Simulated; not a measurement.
# Mn: one candidate structure

Aim: relax Mn from this start, structure listed in a database for this formula (P6_3/mmc, No. 194), and see where it ends.

Program: an electronic-structure code. Level of theory: DFT r2SCAN, scalar-relativistic, plane waves, PAW. These are calculated values, not measurements.

## 1. Starting point

It takes space group P6_3/mmc (No. 194, hexagonal). Conventional cell: a = 2.484 Å, b = 2.484 Å, c = 4.026 Å, α = 90.00°, β = 90.00°, γ = 120.00°. Around Mn (site symmetry -6m2) lie 12 Mn at 2.47 to 2.48 Å.

Coordinates:

```
Mn
1.0
     2.48365    0.00000    0.00000
    -1.24182    2.15090    0.00000
     0.00000    0.00000    4.02620
Mn
2
Direct
  0.66667 0.33333 0.75000
  0.33333 0.66667 0.25000
```

## 2. Probe: one point at the start

The input, input.yaml:

```yaml
crystal:
  lattice:
    - [2.4836457705, 0.0, 0.0]
    - [-1.2418228852, 2.1509003313, 0.0]
    - [0.0, 0.0, 4.026195]
  atoms:
    - { symbol: Mn, position: [0.66666667, 0.33333333, 0.75], spin: 4.0 }
    - { symbol: Mn, position: [0.33333333, 0.66666667, 0.25], spin: 4.0 }
basis:
  ecutwfc: 500
kpoints:
  mp_grid: { grid: [9, 9, 4] }
hamiltonian:
  xc: r2scan
scf:
  occupations: { method: gaussian, width: 0.1 }
  lower_state_search: "off"
output:
  forces: true
  stress: true
  eigenvalues: true
  populations: true
magnetization:
  spin_polarized: true
```

The log of the run, cut to the lines that bear on the results:

```text
Warning: RAYON_NUM_THREADS=1 ignored (pool sized by the plan → 1); use --threads N
[...]
Pseudopotentials: kind: paw
Pseudopotential: Mn, paw, valence charge 15, recommended cutoff 500 eV (meta_gga), Mn.paw
Functional definition: r2SCAN
[...]
Crystal: 2 atoms, lattice volume = 21.508 Å³
Basis set: ecut = 500 eV, 549 PW (Γ), exchange–correlation on 80×80×120 points (64 copies of the dense FFT grid, shifted against one another)
Bands: 23, of which v1, the nominal top of the filled ones, is band 15 counted from 1 (14 counted from 0)
Symmetry: 24 space group operations
Space group: P63/mmc (ITA 194), of the structure as read, at distance tolerance 2.8e-5 Å
[...]
Free energy (F): -7806.909684 eV
[...]
E sigma→0 (E₀):  -7806.903282 eV
Entropy (-TS):   -0.012803 eV (-6.401 meV/atom)
Fermi energy:    20.037200 eV
[...]
--- Forces (eV/Å), atoms counted from 1 ---
  atom   1  Mn     0.00000000    -0.00000000     0.00000000
  atom   2  Mn    -0.00000000     0.00000000     0.00000000
[...]
--- Stress (GPa, compression-positive) ---
       -9.266250       0.000000       0.000000
        0.000000      -9.266250       0.000000
        0.000000       0.000000      -8.219553
  P = ⅓ Tr σ = -8.9174 GPa (-89.174 kbar)
--- Band table (eV; the first three rows and the last of 72) ---
[... band rows left out ...]
[...]
--- Löwdin populations: 2 sites ---
  site symbol       q [e]    m [muB]
     0     Mn     14.8322     0.1855
     1     Mn     14.8322     0.1855
  spilling = 0.011189 (of n_electrons = 30.000000)
```

Run time: 36 s. Hardware: 1 thread of an x86-64 CPU, shared host; peak memory 0.48 GiB.

By site:

| atom | moment in the atom's sphere (μB) | Löwdin electrons |
| --- | --- | --- |
| Mn1 | 0.18 | 14.83 |
| Mn2 | 0.18 | 14.83 |

The Löwdin counts miss 0.34 of the 30 electrons, which the atomic orbitals do not span, so they are no charges.

From the probe: pressure -8.9 GPa, largest force 0.00 eV/Å, gap on this mesh none (metal). Stress or forces are large, so a loose relaxation on a coarse mesh comes first.

[end of part 1 of 3]
